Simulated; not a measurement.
# C2H9InOSe: single points with varied inputs

Aim: run C2H9InOSe under a spread of inputs, and see what each costs and gives.

Computed with an electronic-structure code, Gaussian basis. Level: the settings change from run to run.

**1. The molecule**

The structure was relaxed beforehand with PBE0-D4 in a triple-zeta def2 set. In takes a core potential in def2 sets; no spin-orbit term is included.

14 atoms, charge 0, spin multiplicity 1.

Atoms are counted from 1 here; the program's logs count them from 0.

Bond lengths: C1–In2 2.151 Å, C1–H6 1.092 Å, C1–H7 1.091 Å, C1–H8 1.091 Å, In2–C3 2.144 Å, In2–O4 2.447 Å, In2–Se5 2.596 Å, C3–H9 1.091 Å, C3–H10 1.091 Å, C3–H11 1.091 Å, O4–H12 0.962 Å, O4–H13 0.975 Å, Se5–H14 1.469 Å. Angles: In2–C1–H6 110.8°, In2–C1–H7 110.1°, In2–C1–H8 110.4°, H6–C1–H7 108.1°, H6–C1–H8 109.2°, H7–C1–H8 108.2°, C1–In2–C3 133.3°, C1–In2–O4 97.7°, C1–In2–Se5 111.3°, C3–In2–O4 100.2°, C3–In2–Se5 113.7°, O4–In2–Se5 81.9°, In2–C3–H9 109.9°, In2–C3–H10 111.3°, In2–C3–H11 109.1°, H9–C3–H10 108.8°, H9–C3–H11 108.6°, H10–C3–H11 109.1° and more.

Geometry (Å):

```xyz
14
charge 0, multiplicity 1
C    -2.2070    0.3735    0.0606
In   -0.0586    0.3925   -0.0343
C     1.4725    0.8052    1.4090
O     0.2789   -2.0106   -0.3474
Se    0.7765    0.4568   -2.4910
H    -2.5519   -0.1808    0.9354
H    -2.5874    1.3938    0.1333
H    -2.6229   -0.0821   -0.8390
H     1.8222    1.8325    1.2969
H     1.1050    0.6675    2.4264
H     2.3126    0.1307    1.2395
H    -0.5102   -2.5581   -0.4073
H     0.5758   -1.8553   -1.2627
H     2.1816    0.6052   -2.0905
```

**2. B2PLYP/def2-mTZVP**

Set apart from the defaults: multiplicity 3, relativity set to none.

Contents of in.yaml:

```yaml
crystal:
  periodic: [false, false, false]
  atoms:
    - {symbol: C, position_ang: [-2.207028, 0.373474, 0.060604]}
    - {symbol: In, position_ang: [-0.058579, 0.392470, -0.034307]}
    - {symbol: C, position_ang: [1.472476, 0.805162, 1.408973]}
    - {symbol: O, position_ang: [0.278937, -2.010577, -0.347390]}
    - {symbol: Se, position_ang: [0.776525, 0.456804, -2.491038]}
    - {symbol: H, position_ang: [-2.551921, -0.180814, 0.935370]}
    - {symbol: H, position_ang: [-2.587447, 1.393812, 0.133319]}
    - {symbol: H, position_ang: [-2.622877, -0.082056, -0.839041]}
    - {symbol: H, position_ang: [1.822218, 1.832509, 1.296853]}
    - {symbol: H, position_ang: [1.104988, 0.667547, 2.426428]}
    - {symbol: H, position_ang: [2.312616, 0.130682, 1.239493]}
    - {symbol: H, position_ang: [-0.510237, -2.558074, -0.407324]}
    - {symbol: H, position_ang: [0.575796, -1.855331, -1.262681]}
    - {symbol: H, position_ang: [2.181634, 0.605192, -2.090459]}
basis:
  gaussian: {orbitals: def2-mTZVP}
magnetization: {spin_polarized: true, initial_magnetization: 2}
hamiltonian: {xc: {name: B2PLYP}, pseudopotentials: {relativity: none}}
output: {forces: true}
```

On the command line:

```
$ dft run in.yaml --threads 4 --pin off --events-out ev --progress --plain --max-ram 11315MiB
```

Output:

```text
Functional definition: B2PLYP
  name "B2PLYP"
  cite "Grimme, J. Chem. Phys. 124, 034108 (2006) doi:10.1063/1.2148954"
  cite "Becke, Phys. Rev. A 38, 3098 (1988) doi:10.1103/PhysRevA.38.3098"
  cite "Lee, Yang & Parr, Phys. Rev. B 37, 785 (1988) doi:10.1103/PhysRevB.37.785"
  parameter a = 0.53
  parameter c = 0.27
  exchange = (1 - a)*b88_x + a*exact_x
  correlation = (1 - c)*lyp_c + c*(mp2_os + mp2_ss)
1650 factors; integrals over basis functions are off by at most 1.1e-3 eV
mean field evaluation 1: about -74744.1784 eV, gradient 5.5e1 eV
mean field evaluation 2: about -74744.2886 eV, gradient 5.5e1 eV
mean field evaluation 4: about -74755.5045 eV, gradient 1.8e1 eV
mean field evaluation 8: about -74758.4595 eV, gradient 1.0e0 eV
mean field evaluation 16: about -74758.6125 eV, gradient 2.1e-1 eV
mean field evaluation 32: about -74758.6238 eV, gradient 2.9e-3 eV
mean field evaluation 64: about -74758.5123 eV, gradient 5.1e-1 eV
mean field evaluation 96: about -74744.7980 eV, gradient 4.3e1 eV
mean field evaluation 128: about -74757.0025 eV, gradient 2.2e0 eV
mean field evaluation 160: about -74758.3545 eV, gradient 5.3e-1 eV
mean field -74758.62375929 eV, -2747.3287499388 hartree, gradient 9.8e-7 eV, S^2 2.006916; 8 other end points of the search recorded, 0 dependent functions left out
16 core orbitals not correlated: weight in the atoms' cores, before any rotation towards them, 1.000 or more for the frozen orbitals, at most 0.000 for the correlated occupied ones
reference -74758.62398829 eV, -2747.3287583543 hartree; 27, 25 occupied and 118, 120 virtual orbitals, 1650 factors
second order -27.52185704 eV of doubles, -0.00000000 eV of singles
the calculation of the forces begins
Total energy: -74766.05488969 eV, -2747.6018389440 hartree
Atom 0 at    -2.207028     0.373474     0.060604 Å, force    -0.344219    -0.044520     0.144490 eV/Å
Atom 1 at    -0.058579     0.392470    -0.034307 Å, force    -0.678570     0.071113     0.934973 eV/Å
Atom 2 at     1.472476     0.805162     1.408973 Å, force     0.184927     0.017237     0.139652 eV/Å
Atom 3 at     0.278937    -2.010577    -0.347390 Å, force     0.643751     0.504664     0.122993 eV/Å
Atom 4 at     0.776525     0.456804    -2.491038 Å, force    -3.277494    -0.205735    -2.050158 eV/Å
Atom 5 at    -2.551921    -0.180814     0.935370 Å, force    -0.076152     0.001771     0.040632 eV/Å
Atom 6 at    -2.587447     1.393812     0.133319 Å, force    -0.021276    -0.029414    -0.009199 eV/Å
Atom 7 at    -2.622877    -0.082056    -0.839041 Å, force     0.093730     0.059859     0.062926 eV/Å
Atom 8 at     1.822218     1.832509     1.296853 Å, force     0.023074    -0.094648     0.009672 eV/Å
Atom 9 at     1.104988     0.667547     2.426428 Å, force    -0.012915     0.014357    -0.023042 eV/Å
Atom 10 at     2.312616     0.130682     1.239493 Å, force    -0.021853     0.095308    -0.006553 eV/Å
Atom 11 at    -0.510237    -2.558074    -0.407324 Å, force    -0.422704    -0.190415    -0.206903 eV/Å
Atom 12 at     0.575796    -1.855331    -1.262681 Å, force    -0.146919    -0.646435     0.028417 eV/Å
Atom 13 at     2.181634     0.605192    -2.090459 Å, force     4.056622     0.446857     0.812099 eV/Å
Dipole moment:    -0.258492    -0.397051     0.223834 e Å
```

Run time: 23 s. Hardware: 4 threads of AMD EPYC 9R45, shared host; peak memory 1 GiB.

Largest force 4.161 eV/Å, dipole 2.52 D, ⟨S²⟩ 2.007.

**3. B97/STO-3G**

Options: atoms shaken by 0.15 Å.

Contents of in.yaml:

```yaml
crystal:
  periodic: [false, false, false]
  atoms:
    - {symbol: C, position_ang: [-2.121449, 0.386446, 0.118823]}
    - {symbol: In, position_ang: [0.125248, 0.450271, -0.312371]}
    - {symbol: C, position_ang: [1.720762, 0.880638, 1.288055]}
    - {symbol: O, position_ang: [0.154842, -1.942320, 0.044197]}
    - {symbol: Se, position_ang: [0.757296, 0.427024, -2.615518]}
    - {symbol: H, position_ang: [-2.374569, -0.306742, 0.935886]}
    - {symbol: H, position_ang: [-2.472384, 1.664570, 0.063746]}
    - {symbol: H, position_ang: [-2.454491, 0.000639, -1.117931]}
    - {symbol: H, position_ang: [1.859132, 2.063268, 1.266742]}
    - {symbol: H, position_ang: [1.306515, 0.683657, 2.366366]}
    - {symbol: H, position_ang: [2.321772, 0.152948, 1.213393]}
    - {symbol: H, position_ang: [-0.273958, -2.763644, -0.474360]}
    - {symbol: H, position_ang: [0.441282, -1.878942, -1.279659]}
    - {symbol: H, position_ang: [2.375975, 0.202475, -1.814392]}
basis:
  gaussian: {orbitals: STO-3G}
hamiltonian: {xc: {name: B97}}
output: {forces: true}
```

The command is unchanged.

Output:

```text
Functional definition: B97
  name "B97"
  cite "Becke, J. Chem. Phys. 107, 8554 (1997) doi:10.1063/1.475007"
  parameter cx = 0.1943
  parameter cx0 = 0.8094
  parameter cx1 = 0.5073
  parameter cx2 = 0.7481
  parameter css0 = 0.1737
  parameter css1 = 2.3487
  parameter css2 = -2.4868
  parameter cos0 = 0.9454
  parameter cos1 = 0.7471
  parameter cos2 = -4.5961
  exchange = spin_sum(e_x_unif_s*poly(b97_u_x, cx0, cx1, cx2)) + cx*exact_x
  correlation = spin_sum(e_c_pw_same_spin*poly(b97_u_same, css0, css1, css2))
      + integral(e_c_pw_opposite_spin*poly(b97_u_opposite, cos0, cos1, cos2))
881 factors; integrals over basis functions are off by at most 9.6e-5 eV
mean field evaluation 1: about -223515.9709 eV, gradient 2.2e1 eV
mean field evaluation 2: about -223514.8688 eV, gradient 3.0e1 eV
mean field evaluation 4: about -223517.9239 eV, gradient 1.6e0 eV
mean field evaluation 8: about -223517.7937 eV, gradient 1.1e-1 eV
mean field -223517.79372105 eV, -8214.1274134463 hartree, gradient 4.5e-5 eV, S^2 0.000000; 0 other end points of the search recorded, 0 dependent functions left out
the calculation of the forces begins
reference -223517.79374077 eV, -8214.1274141711 hartree; 56, 56 occupied and 13, 13 virtual orbitals, 881 factors
Total energy: -223517.79374077 eV, -8214.1274141711 hartree
Atom 0 at    -2.121449     0.386446     0.118823 Å, force     1.402779     4.132143    -7.018580 eV/Å
Atom 1 at     0.125248     0.450271    -0.312371 Å, force    -1.451308    -0.338855     3.097495 eV/Å
Atom 2 at     1.720762     0.880638     1.288055 Å, force   -10.241468     7.909613     2.202639 eV/Å
Atom 3 at     0.154842    -1.942320     0.044197 Å, force     1.441819    -0.673308    -7.388602 eV/Å
Atom 4 at     0.757296     0.427024    -2.615518 Å, force     4.122620    -1.026755     2.073477 eV/Å
Atom 5 at    -2.374569    -0.306742     0.935886 Å, force    -0.895350     0.535898    -0.090640 eV/Å
Atom 6 at    -2.472384     1.664570     0.063746 Å, force     0.629763    -5.255513     1.174010 eV/Å
Atom 7 at    -2.454491     0.000639    -1.117931 Å, force     0.411097     0.897984     5.205622 eV/Å
Atom 8 at     1.859132     2.063268     1.266742 Å, force     1.281910    -3.411642    -0.214337 eV/Å
Atom 9 at     1.306515     0.683657     2.366366 Å, force     0.140748     0.599015    -2.202391 eV/Å
Atom 10 at     2.321772     0.152948     1.213393 Å, force     7.619471    -5.476995    -1.410926 eV/Å
Atom 11 at    -0.273958    -2.763644    -0.474360 Å, force    -1.148260     0.200115     2.245112 eV/Å
Atom 12 at     0.441282    -1.878942    -1.279659 Å, force     0.234533     1.326570     4.680173 eV/Å
Atom 13 at     2.375975     0.202475    -1.814392 Å, force    -3.548354     0.581732    -2.353053 eV/Å
Dipole moment:     0.051981    -0.558739    -0.075790 e Å
```

Wall time 1.2 s (4 threads of AMD EPYC 9R45, shared host).

Largest force 13.126 eV/Å, dipole 2.72 D.

**4. B2PLYP/def2-SVPD**

Set apart from the defaults: atoms shaken by 0.15 Å, a point charge of 1.00 e beside it.

Contents of in.yaml:

```yaml
crystal:
  periodic: [false, false, false]
  atoms:
    - {symbol: C, position_ang: [-2.154551, 0.072559, 0.168125]}
    - {symbol: In, position_ang: [-0.281251, 0.366165, 0.107693]}
    - {symbol: C, position_ang: [1.464520, 0.825058, 1.679999]}
    - {symbol: O, position_ang: [0.184316, -2.084775, -0.226320]}
    - {symbol: Se, position_ang: [0.976077, 0.310576, -2.273069]}
    - {symbol: H, position_ang: [-2.557755, -0.249005, 0.962398]}
    - {symbol: H, position_ang: [-2.719155, 1.595632, 0.214465]}
    - {symbol: H, position_ang: [-2.493161, -0.204831, -0.564465]}
    - {symbol: H, position_ang: [1.697300, 1.657698, 1.206045]}
    - {symbol: H, position_ang: [0.862973, 0.754149, 2.404582]}
    - {symbol: H, position_ang: [2.347636, 0.137788, 1.268123]}
    - {symbol: H, position_ang: [-0.458275, -2.427440, -0.363389]}
    - {symbol: H, position_ang: [0.624793, -2.203788, -1.253793]}
    - {symbol: H, position_ang: [2.219968, 0.578936, -2.255006]}
basis:
  gaussian: {orbitals: def2-SVPD, point_charges: [{charge: 1.00, position_ang: [7.144, 0.854, 0.807]}]}
hamiltonian: {xc: {name: B2PLYP}}
```

Launched as before.

Output:

```text
Functional definition: B2PLYP
  name "B2PLYP"
  cite "Grimme, J. Chem. Phys. 124, 034108 (2006) doi:10.1063/1.2148954"
  cite "Becke, Phys. Rev. A 38, 3098 (1988) doi:10.1103/PhysRevA.38.3098"
  cite "Lee, Yang & Parr, Phys. Rev. B 37, 785 (1988) doi:10.1103/PhysRevB.37.785"
  parameter a = 0.53
  parameter c = 0.27
  exchange = (1 - a)*b88_x + a*exact_x
  correlation = (1 - c)*lyp_c + c*(mp2_os + mp2_ss)
2155 factors; integrals over basis functions are off by at most 1.3e-3 eV
mean field evaluation 1: about -74729.5660 eV, gradient 7.2e1 eV
mean field evaluation 2: about -74729.6778 eV, gradient 7.2e1 eV
mean field evaluation 4: about -74741.5377 eV, gradient 6.3e0 eV
mean field evaluation 8: about -74741.6380 eV, gradient 5.9e-1 eV
mean field evaluation 16: about -74741.6392 eV, gradient 4.8e-4 eV
mean field -74741.63915220 eV, -2746.7045771409 hartree, gradient 2.8e-6 eV, S^2 0.000000; 0 other end points of the search recorded, 0 dependent functions left out
16 core orbitals not correlated: weight in the atoms' cores, before any rotation towards them, 1.000 or more for the frozen orbitals, at most 0.000 for the correlated occupied ones
reference -74741.63938236 eV, -2746.7045855988 hartree; 26, 26 occupied and 166, 166 virtual orbitals, 2155 factors
second order -29.27785738 eV of doubles, -0.00000000 eV of singles
Total energy: -74749.54440385 eV, -2746.9950897805 hartree
```

Run time: 3.2 s. Hardware: 4 threads of AMD EPYC 9R45, shared host; peak memory 0.81 GiB.

**5. rPW86-PBE/ANO-RCC-VTZP**

Options: coordinates scaled by 0.96, a grid of angular degree 23, D3(BJ) dispersion, relativity set to none.

Contents of in.yaml:

```yaml
crystal:
  periodic: [false, false, false]
  atoms:
    - {symbol: C, position_ang: [-2.118746, 0.358535, 0.058180]}
    - {symbol: In, position_ang: [-0.056236, 0.376771, -0.032934]}
    - {symbol: C, position_ang: [1.413577, 0.772956, 1.352614]}
    - {symbol: O, position_ang: [0.267780, -1.930154, -0.333494]}
    - {symbol: Se, position_ang: [0.745464, 0.438532, -2.391397]}
    - {symbol: H, position_ang: [-2.449845, -0.173582, 0.897955]}
    - {symbol: H, position_ang: [-2.483949, 1.338059, 0.127986]}
    - {symbol: H, position_ang: [-2.517962, -0.078774, -0.805479]}
    - {symbol: H, position_ang: [1.749330, 1.759209, 1.244979]}
    - {symbol: H, position_ang: [1.060788, 0.640845, 2.329371]}
    - {symbol: H, position_ang: [2.220111, 0.125455, 1.189913]}
    - {symbol: H, position_ang: [-0.489827, -2.455751, -0.391031]}
    - {symbol: H, position_ang: [0.552764, -1.781117, -1.212174]}
    - {symbol: H, position_ang: [2.094369, 0.580984, -2.006840]}
basis:
  gaussian: {orbitals: ANO-RCC-VTZP, final_grid: {core_spheres: 8, valence_spheres: 7, degree: 23}}
hamiltonian: {xc: {name: rPW86-PBE}, dispersion: d3bj, pseudopotentials: {relativity: none}}
output: {forces: true}
```

Launched as before.

Output:

```text
Functional definition: rPW86-PBE
  name "rPW86-PBE"
  cite "Murray, Lee & Langreth, J. Chem. Theory Comput. 5, 2754 (2009) doi:10.1021/ct900365q"
  cite "Perdew, Burke & Ernzerhof, Phys. Rev. Lett. 77, 3865 (1996) doi:10.1103/PhysRevLett.77.3865"
  parent pbe
  exchange = rpw86_x
  correlation = pbe_c
2213 factors; their error is unknown
mean field evaluation 1: about -221318.6754 eV, gradient 1.2e2 eV
mean field evaluation 2: about -221258.4282 eV, gradient 1.9e2 eV
mean field evaluation 4: about -221346.3765 eV, gradient 2.3e1 eV
mean field evaluation 8: about -221347.4549 eV, gradient 4.5e-1 eV
mean field evaluation 16: about -221347.3914 eV, gradient 2.2e-3 eV
mean field -221347.39136475 eV, -8134.3665980038 hartree, gradient 1.5e-5 eV, S^2 0.000000; 0 other end points of the search recorded, 0 dependent functions left out
the calculation of the forces begins
reference -221347.39163858 eV, -8134.3666080670 hartree; 56, 56 occupied and 271, 271 virtual orbitals, 2213 factors
WARN: the results are in doubt because the basis set is contracted for relativity, which is off
Total energy: -221347.72229844 eV, -8134.3787595928 hartree
Atom 0 at    -2.118746     0.358535     0.058180 Å, force     2.703292    -0.346498    -0.131647 eV/Å
Atom 1 at    -0.056236     0.376771    -0.032934 Å, force     0.398574     0.175137     0.319749 eV/Å
Atom 2 at     1.413577     0.772956     1.352614 Å, force    -2.089287    -0.805682    -1.941554 eV/Å
Atom 3 at     0.267780    -1.930154    -0.333494 Å, force     0.457817     1.637213     1.985113 eV/Å
Atom 4 at     0.745464     0.438532    -2.391397 Å, force     2.306641     0.090049     0.852931 eV/Å
Atom 5 at    -2.449845    -0.173582     0.897955 Å, force    -0.077852    -0.730817     1.249085 eV/Å
Atom 6 at    -2.483949     1.338059     0.127986 Å, force    -0.758633     1.465467     0.170954 eV/Å
Atom 7 at    -2.517962    -0.078774    -0.805479 Å, force    -0.399040    -0.685128    -1.302129 eV/Å
Atom 8 at     1.749330     1.759209     1.244979 Å, force     0.522415     1.491762    -0.108607 eV/Å
Atom 9 at     1.060788     0.640845     2.329371 Å, force    -0.645971    -0.299910     1.200751 eV/Å
Atom 10 at     2.220111     0.125455     1.189913 Å, force     1.130812    -0.946756    -0.313129 eV/Å
Atom 11 at    -0.489827    -2.455751    -0.391031 Å, force    -1.704632    -1.522789     0.007007 eV/Å
Atom 12 at     0.552764    -1.781117    -1.212174 Å, force     0.744306     0.802417    -1.657838 eV/Å
Atom 13 at     2.094369     0.580984    -2.006840 Å, force    -2.588444    -0.324467    -0.330687 eV/Å
Dipole moment:    -0.209516    -0.413530     0.254224 e Å
In doubt: the basis set is contracted for relativity, which is off
```

Run time: 4.1 s. Hardware: 4 threads of AMD EPYC 9R45, shared host; peak memory 0.96 GiB.

Largest force 2.964 eV/Å, dipole 2.54 D. The log holds a warning on this run.

**6. wB97M-V/def2-TZVPD**

This run has charge +1, multiplicity 2, atoms shaken by 0.08 Å, a grid of angular degree 23.

Contents of in.yaml:

```yaml
crystal:
  periodic: [false, false, false]
  atoms:
    - {symbol: C, position_ang: [-2.290560, 0.446457, 0.126419]}
    - {symbol: In, position_ang: [-0.130462, 0.309820, -0.117036]}
    - {symbol: C, position_ang: [1.470194, 0.746147, 1.533519]}
    - {symbol: O, position_ang: [0.253044, -2.067723, -0.132502]}
    - {symbol: Se, position_ang: [0.681850, 0.554603, -2.404665]}
    - {symbol: H, position_ang: [-2.479436, -0.115188, 0.959671]}
    - {symbol: H, position_ang: [-2.607541, 1.371259, 0.123792]}
    - {symbol: H, position_ang: [-2.448031, -0.092527, -0.940228]}
    - {symbol: H, position_ang: [1.862124, 1.896954, 1.174875]}
    - {symbol: H, position_ang: [0.976345, 0.705865, 2.436184]}
    - {symbol: H, position_ang: [2.367724, 0.109466, 1.278307]}
    - {symbol: H, position_ang: [-0.510975, -2.478649, -0.435077]}
    - {symbol: H, position_ang: [0.522430, -1.917225, -1.135157]}
    - {symbol: H, position_ang: [2.090973, 0.566135, -2.035498]}
basis:
  gaussian: {orbitals: def2-TZVPD, final_grid: {core_spheres: 8, valence_spheres: 7, degree: 23}}
total_charge: 1
magnetization: {spin_polarized: true, initial_magnetization: 1}
hamiltonian: {xc: {name: wB97M-V}}
output: {forces: true}
```

Launched as before.

Output:

```text
Functional definition: wB97M-V
  name "wB97M-V"
  cite "Mardirossian & Head-Gordon, J. Chem. Phys. 144, 214110 (2016) doi:10.1063/1.4952647"
  cite "Becke, J. Chem. Phys. 107, 8554 (1997) doi:10.1063/1.475007"
  cite "Vydrov & Van Voorhis, J. Chem. Phys. 133, 244103 (2010) doi:10.1063/1.3521275"
  # Of w^i u^j: cxij and so on, Table III.
  parameter omega = 0.3/bohr
  parameter cx = 0.15
  parameter cx01 = 1.007
  parameter cx10 = 0.259
  parameter css00 = 0.443
  parameter css04 = -1.437
  parameter css10 = -4.535
  parameter css20 = -3.390
  parameter css43 = 4.278
  parameter cos00 = 1.000
  parameter cos10 = 1.358
  parameter cos20 = 2.924
  parameter cos21 = -8.812
  parameter cos60 = -1.390
  parameter cos61 = 9.142
  parameter b = 6.0
  parameter c = 0.01
  gx(w, u) = 1 - cx + cx01*u + cx10*w
  gss(w, u) = css00 + css04*u^4 + css10*w + css20*w^2 + css43*w^4*u^3
  gos(w, u) = cos00 + cos10*w + (cos20 + cos21*u)*w^2 + (cos60 + cos61*u)*w^6
  exchange = spin_sum(e_x_unif_sr(omega)*gx(b97_w, b97_u_x)) + cx*exact_x_sr(omega) + exact_x_lr(omega)
  correlation = spin_sum(e_c_pw_mod_same_spin*gss(b97_w, b97_u_same))
      + integral(e_c_pw_mod_opposite_spin*gos(b97_w_opposite, b97_u_opposite)) + vv10(b, c)
1906 factors; their error is unknown
674 factors; integrals over basis functions are off by at most 2.0e-5 eV
mean field evaluation 1: about -74758.0377 eV, gradient 6.6e1 eV
mean field evaluation 2: about -74748.5196 eV, gradient 7.8e1 eV
mean field evaluation 4: about -74776.1316 eV, gradient 4.3e0 eV
mean field evaluation 8: about -74776.2813 eV, gradient 8.8e-1 eV
mean field evaluation 16: about -74776.7954 eV, gradient 2.5e-2 eV
mean field evaluation 32: about -74776.7644 eV, gradient 1.5e0 eV
mean field -74776.96591590 eV, -2748.0028117613 hartree, gradient 1.3e-5 eV, S^2 0.767864; 4 other end points of the search recorded, 0 dependent functions left out
the calculation of the forces begins
reference -74776.96599959 eV, -2748.0028148368 hartree; 42, 41 occupied and 266, 267 virtual orbitals, 1906 factors
Total energy: -74776.96599959 eV, -2748.0028148368 hartree
Atom 0 at    -2.290560     0.446457     0.126419 Å, force     2.708461    -4.583867    -3.936761 eV/Å
Atom 1 at    -0.130462     0.309820    -0.117036 Å, force    -0.367460     0.141729     0.173344 eV/Å
Atom 2 at     1.470194     0.746147     1.533519 Å, force     4.178218     3.490856    -3.139910 eV/Å
Atom 3 at     0.253044    -2.067723    -0.132502 Å, force     2.536907     2.118653    -2.963227 eV/Å
Atom 4 at     0.681850     0.554603    -2.404665 Å, force     0.288657     0.016269    -0.658162 eV/Å
Atom 5 at    -2.479436    -0.115188     0.959671 Å, force    -1.068286    -1.467939     1.834871 eV/Å
Atom 6 at    -2.607541     1.371259     0.123792 Å, force    -1.651413     4.748083     0.040727 eV/Å
Atom 7 at    -2.448031    -0.092527    -0.940228 Å, force    -0.048953     1.082096     2.548091 eV/Å
Atom 8 at     1.862124     1.896954     1.174875 Å, force    -1.716506    -3.107256     1.036892 eV/Å
Atom 9 at     0.976345     0.705865     2.436184 Å, force    -1.045172    -0.329396     1.874441 eV/Å
Atom 10 at     2.367724     0.109466     1.278307 Å, force    -1.530451     0.017812     0.441128 eV/Å
Atom 11 at    -0.510975    -2.478649    -0.435077 Å, force    -3.198749    -1.969532     0.327688 eV/Å
Atom 12 at     0.522430    -1.917225    -1.135157 Å, force     0.682741    -0.126287     2.411374 eV/Å
Atom 13 at     2.090973     0.566135    -2.035498 Å, force     0.232005    -0.031220     0.009503 eV/Å
Dipole moment:    -0.049744    -0.223775     0.849211 e Å
```

It took 27 s on 4 threads of AMD EPYC 9R45, shared host; peak memory 3 GiB.

Largest force 6.622 eV/Å, ⟨S²⟩ 0.768.

[end of part 1 of 2]
